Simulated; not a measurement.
# CO on a GaAs(110) slab cut from the F-43m phase: a line through an energy map

Aim: follow the energy of CO on a GaAs(110) slab cut from the F-43m phase (6 atoms of substrate and one adsorbate in a 1 × 1 cell) along one coordinate, position of O7 along the second surface vector, from above As6, with the other held at position of O7 along the first surface vector, from above As6 = 0.333.

Method: DFT PBE+D3(BJ), scalar-relativistic, plane waves, PAW.

1 further run of the same task is left out (set aside as unsound or not needed).

## (1) The starting structure

It takes space group P1 (No. 1, triclinic). The conventional cell has a = 4.014 Å, b = 5.676 Å, c = 23.335 Å, α = 90.00°, β = 90.00°, γ = 90.00°. Ga (site symmetry 1) is surrounded by 3 As at 2.46 to 2.55 Å. As (site symmetry 1) has 3 Ga at 2.46 to 2.49 Å as nearest neighbours. Ga (site symmetry 1) has 4 As at 2.48 to 2.51 Å as nearest neighbours. As (site symmetry 1) is surrounded by 4 Ga at 2.48 to 2.55 Å. Around Ga (site symmetry 1) lie 3 As at 2.46 to 2.48 Å. As (site symmetry 1) is surrounded by 3 Ga at 2.46 to 2.48 Å. O (site symmetry 1) is surrounded by 1 C at 1.15 Å. Around C (site symmetry 1) lie 1 O at 1.15 Å.

Coordinates:

```xyz
8
Lattice="4.0137 0.0000 0.0000 0.0000 5.6762 0.0000 0.0000 0.0000 23.3353" Properties=species:S:1:pos:R:3 pbc="T T T"
Ga    2.0069    2.8381    4.0000
As    0.0000    1.4191    4.0000
Ga    0.0000    0.3711    6.2539
As    2.0069    4.5990    5.8454
Ga    2.0069    2.7783    7.5339
As    0.0000    1.6391    8.3853
O     1.3379    1.6391   12.1853
C     1.3379    1.6391   13.3353
```

This is the geometry of the first run shown, built on a cell relaxed beforehand with the same method.

## (2) What is varied

Atoms count from 1 in the order of the input.

CO (O end down) is moved over the surface cell at a fixed height above a rigid substrate; the origin of the map has the adsorbate above As6; the height is held at 3.80 Å.

- position of O7 along the first surface vector, from above As6: 6 values from 0.000 to 0.833, periodic
- position of O7 along the second surface vector, from above As6: 6 values from 0.000 to 0.833, periodic

Nothing else is relaxed. Points are written as (first, second).

The two vectors of the plane (Å): (4.014, 0.000, 0.000); (0.000, 5.676, 0.000).

## (3) Grid point (2/6, 0/6) of the map's two axes

A dipole layer in the vacuum cancels the field that periodic copies would set up if the slab's two faces differ.

Contents of input.yaml:

```yaml
crystal:
  lattice:
    - [4.0137031111, 0.0, 0.0]
    - [0.0, 5.6762333751, 0.0]
    - [0.0, 0.0, 23.3352699083]
  atoms:
    - { symbol: Ga, position: [0.5, 0.5, 0.1714143447] }
    - { symbol: As, position: [0.0, 0.25, 0.1714143447] }
    - { symbol: Ga, position: [0.0, 0.0653835255, 0.2680035048] }
    - { symbol: As, position: [0.5, 0.8102208698, 0.2504948966] }
    - { symbol: Ga, position: [0.5, 0.4894639609, 0.3228546357] }
    - { symbol: As, position: [0.0, 0.2887573198, 0.3593388866] }
    - { symbol: O, position: [0.3333333333, 0.2887573198, 0.5221825141] }
    - { symbol: C, position: [0.3333333333, 0.2887573198, 0.5714641382] }
basis:
  ecutwfc: 420
kpoints:
  mp_grid: { grid: [7, 5, 1] }
hamiltonian:
  xc: pbe
  pseudopotentials: { kind: paw, paw: { folder: soft_1 } }
  dispersion: d3bj
scf:
  occupations: { method: gaussian, width: 0.05 }
output:
  forces: true
  eigenvalues: true
efield:
  axis: 3
  dipole_correction: true
  ramp_width: 0.04
```

Launch:

```sh
> dft run input.yaml --threads 2 --pin off --max-ram 6144MiB --backend cpu --events-out ev --progress --plain --runs-dir out
```

The program printed, shortened:

```text
Warning: RAYON_NUM_THREADS=2 ignored (pool sized by the plan → 2); use --threads N
[...]
Pseudopotentials: kind: paw
Pseudopotential: Ga, paw, valence charge 13, recommended cutoff 420 eV (normal), <dir>
Pseudopotential: As, paw, valence charge 15, recommended cutoff 420 eV (normal), <dir>
Pseudopotential: O, paw, valence charge 6, recommended cutoff 420 eV (normal), <dir>
Pseudopotential: C, paw, valence charge 4, recommended cutoff 420 eV (normal), <dir>
Functional definition: PBE
[...]
Crystal: 8 atoms, lattice volume = 531.641 Å³
Basis set: ecut = 420 eV, 10439 PW (Γ), exchange–correlation on 54×80×320 points (8 copies of the dense FFT grid, shifted against one another)
Bands: 57, of which v1, the nominal top of the filled ones, is band 47 counted from 1 (46 counted from 0)
Symmetry: 1 space group operations
Space group: P1 (ITA 1), of the structure as read, at distance tolerance 8.1e-5 Å
k-points: 18 of 35 (time reversal used)
[...]
SCF iter   1: F=—  HF=-26736.948512 eV  |F-HF|=—  |Δ(HF+E_count)|=         —  Δρ=3.23e-2  dr2=5.60e0  ethr=3.10e-3  p=0.000 e·Å  D=1.46e-6 V/Å  ΔV_dip=-0.00 eV  dr2_dipole=3.42e-3  V_vac-E_F(+/−)=5.72/5.72 eV  ⟨swp⟩=7.4  Hψ=4364  notcnv=0
[...]
SCF iter  11: F=-26735.397025 eV  HF=-26735.397025 eV  |F-HF|=5.64e-8  |Δ(HF+E_count)|=   1.31e-7  Δρ=2.33e-6  dr2=4.31e-8  ethr=1.06e-10  p=-0.063 e·Å  D=-2.14e-2 V/Å  ΔV_dip=0.50 eV  dr2_dipole=1.18e-11  V_vac-E_F(+/−)=4.93/4.43 eV  ⟨swp⟩=14.6  Hψ=5021  notcnv=0
[...]
SCF converged after 11 iterations
Free energy (F): -26735.397025 eV
[...]
E sigma→0 (E₀):  -26735.397025 eV
Fermi energy:    -1.013448 eV
Dipole field:    D = -0.021376 V/Å  (p = -0.062803 e·Å, saw-weighted, corrected)
Work function:   Φ+ = 4.9299 eV   Φ− = 4.4310 eV
Levels:          The Fermi level and band energies are counted from a zero that moves with the ramp; work functions are not
[...]
--- Forces (eV/Å), atoms counted from 1 ---
  atom   1  Ga    -0.00007381    -0.32364986     1.04185121
  atom   2  As     0.00022947     0.33052651    -1.04897577
  atom   3  Ga    -0.00114491    -0.00091772     0.01100850
  atom   4  As    -0.00046417     0.00129582    -0.00509381
  atom   5  Ga     0.00117405    -0.00569452     0.00747423
  atom   6  As    -0.00478345    -0.00409699     0.01603862
  atom   7  O      0.00737386     0.00430815     1.52763840
  atom   8  C     -0.00231034    -0.00179971    -1.54990921
[...]
--- Band table (eV; the first three rows and the last of 18) ---
[...]
```

It took 26 s on 2 threads of Intel Xeon Platinum 8488C (Sapphire Rapids), shared host; peak memory 0.99 GiB.

From the log: gap on the mesh 0.41 eV (a mesh can miss band crossings, so it may be none); dipole along +c -0.063 e·Å per cell.

## (4) Grid point (2/6, 1/6) of the map's two axes

Changes to input.yaml since step 3:

```diff
@@ -12,4 +12,4 @@
     - { symbol: As, position: [0.0, 0.2887573198, 0.3593388866] }
-    - { symbol: O, position: [0.3333333333, 0.2887573198, 0.5221825141] }
-    - { symbol: C, position: [0.3333333333, 0.2887573198, 0.5714641382] }
+    - { symbol: O, position: [0.3333333333, 0.4554239865, 0.5221825141] }
+    - { symbol: C, position: [0.3333333333, 0.4554239865, 0.5714641382] }
 basis:
```

Launch:

```sh
> dft run input.yaml --threads 2 --pin off --max-ram 6144MiB --backend cpu --events-out ev --progress --plain --runs-dir out
```

The program printed, shortened:

```text
[...]
SCF converged after 11 iterations
Free energy (F): -26735.399177 eV
[...]
E sigma→0 (E₀):  -26735.399177 eV
Fermi energy:    -1.012798 eV
Dipole field:    D = -0.021174 V/Å  (p = -0.062209 e·Å, saw-weighted, corrected)
Work function:   Φ+ = 4.9243 eV   Φ− = 4.4302 eV
Levels:          The Fermi level and band energies are counted from a zero that moves with the ramp; work functions are not
[...]
--- Forces (eV/Å), atoms counted from 1 ---
  atom   1  Ga    -0.00010676    -0.32307886     1.04268135
  atom   2  As     0.00021410     0.32961065    -1.04880032
  atom   3  Ga    -0.00119722    -0.00189965     0.01271364
  atom   4  As    -0.00010295     0.00013561    -0.00593698
  atom   5  Ga     0.00023890    -0.00374699     0.01267742
  atom   6  As    -0.00191526    -0.00225032     0.01532778
  atom   7  O      0.00444750     0.00504411     1.51972536
  atom   8  C     -0.00157754    -0.00383718    -1.54835739
[...]
--- Band table (eV; the first three rows and the last of 18) ---
[...]
```

It took 24 s on 2 threads of Intel Xeon Platinum 8488C (Sapphire Rapids), shared host; peak memory 1 GiB.

Read from this run: gap on the mesh 0.41 eV (a mesh can miss band crossings, so it may be none); dipole along +c -0.062 e·Å per cell.

## (5) The run at (2/6, 2/6) of the map's two axes

Changes to input.yaml since step 4:

```diff
@@ -12,4 +12,4 @@
     - { symbol: As, position: [0.0, 0.2887573198, 0.3593388866] }
-    - { symbol: O, position: [0.3333333333, 0.4554239865, 0.5221825141] }
-    - { symbol: C, position: [0.3333333333, 0.4554239865, 0.5714641382] }
+    - { symbol: O, position: [0.3333333333, 0.6220906532, 0.5221825141] }
+    - { symbol: C, position: [0.3333333333, 0.6220906532, 0.5714641382] }
 basis:
```

Launch:

```sh
> dft run input.yaml --threads 2 --pin off --max-ram 6144MiB --backend cpu --events-out ev --progress --plain --runs-dir out
```

The program printed, shortened:

```text
Warning: RAYON_NUM_THREADS=2 ignored (pool sized by the plan → 2); use --threads N
[...]
[... 6 set-up lines as earlier in the session ...]
[...]
Crystal: 8 atoms, lattice volume = 531.641 Å³
Basis set: ecut = 420 eV, 10439 PW (Γ), exchange–correlation on 54×80×320 points (8 copies of the dense FFT grid, shifted against one another)
Bands: 57, of which v1, the nominal top of the filled ones, is band 47 counted from 1 (46 counted from 0)
[... 2 set-up lines as earlier in the session ...]
[...]
SCF converged after 11 iterations
Free energy (F): -26735.398509 eV
[...]
E sigma→0 (E₀):  -26735.398509 eV
Fermi energy:    -1.018493 eV
Dipole field:    D = -0.021596 V/Å  (p = -0.063449 e·Å, saw-weighted, corrected)
Work function:   Φ+ = 4.9331 eV   Φ− = 4.4291 eV
Levels:          The Fermi level and band energies are counted from a zero that moves with the ramp; work functions are not
[...]
--- Forces (eV/Å), atoms counted from 1 ---
  atom   1  Ga    -0.00006285    -0.32200200     1.04302441
  atom   2  As     0.00008397     0.32929550    -1.04755078
  atom   3  Ga    -0.00062874    -0.00450835     0.01383035
  atom   4  As     0.00002646     0.00002550    -0.00656567
  atom   5  Ga    -0.00045525     0.00036647     0.01622153
  atom   6  As     0.00033922    -0.00080416     0.01401221
  atom   7  O      0.00159527    -0.00050201     1.51455807
  atom   8  C     -0.00089760    -0.00187129    -1.54750279
[...]
--- Band table (eV; the first three rows and the last of 18) ---
[...]
```

Run time: 25 s. Hardware: 2 threads of Intel Xeon Platinum 8488C (Sapphire Rapids), shared host; peak memory 0.99 GiB.

From the log: gap on the mesh 0.41 eV (a mesh can miss band crossings, so it may be none); dipole along +c -0.063 e·Å per cell.

(Part 1 of 2 ends here.)
